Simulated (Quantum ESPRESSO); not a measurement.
## Ge2W under changes of volume

One of the cells (15.049 Å³/atom); the others are scaled copies at fixed shape and fractional positions:

```
W Ge
1.0
    -1.66000    1.66000    4.09600
     1.66000   -1.66000    4.09600
     1.66000    1.66000   -4.09600
W Ge
1 2
Cartesian
  0.0000 0.0000 0.0000
  0.0000 0.0000 5.4616
  0.0000 0.0000 2.7304
```

```yaml
Program: Quantum ESPRESSO 7.5
Functional: LDA
Potentials_or_basis: GBRV 1.5 LDA
Cutoff: 762 eV
Density_cutoff: 6095 eV
k_mesh: 11 × 11 × 11
Occupations: fermi-dirac, width 0.05 eV
Spin: no spin polarisation
```

```tsv
volume (Å³/atom)	energy over the lowest point (meV/atom)	pressure (GPa)	largest force (eV/Å)
14.146	8.04	6.7	0.570
14.447	0.00	2.0	0.602
14.748	?	?	?
15.049	8.08	-6.0	0.657
15.350	22.46	-9.3	0.681
15.651	42.69	-12.2	0.703
15.952	68.12	-14.8	0.722
```

Problem. What does the run at 14.748 Å³/atom give?

Solution. Energy over the lowest point 0.32 meV/atom; pressure -2.2 GPa; largest force 0.631 eV/Å.

Worked out: A Birch-Murnaghan fit of order 3 (a polynomial in V^(-2/3)) to the other rows has its minimum at 14.58 Å³/atom with B0 = V·E''(V) = 204 GPa and B' = 4.8 at fixed shape and positions, which overstates the stiffness. It gives 0.32 meV/atom at 14.748 Å³/atom, against the run's 0.32, and -dE/dV = -2.2 GPa, against -2.2.

Energies are extrapolated to zero smearing.

Caveats: the cell's inner coordinates are idealised or old, which leaves forces on the atoms.

Cost: 7 timed runs behind this (LDA single point; inputs of 3 atoms) took 1.9 to 2.3 min of wall time each (median 2.2 min), on 2 MPI ranks of Arm Neoverse V1. Launch command: `OMP_NUM_THREADS=1 mpirun -n 2 pw.x -nk 2 -in pw.in > pw.out`. The hosts were shared with other jobs, which can slow a run.
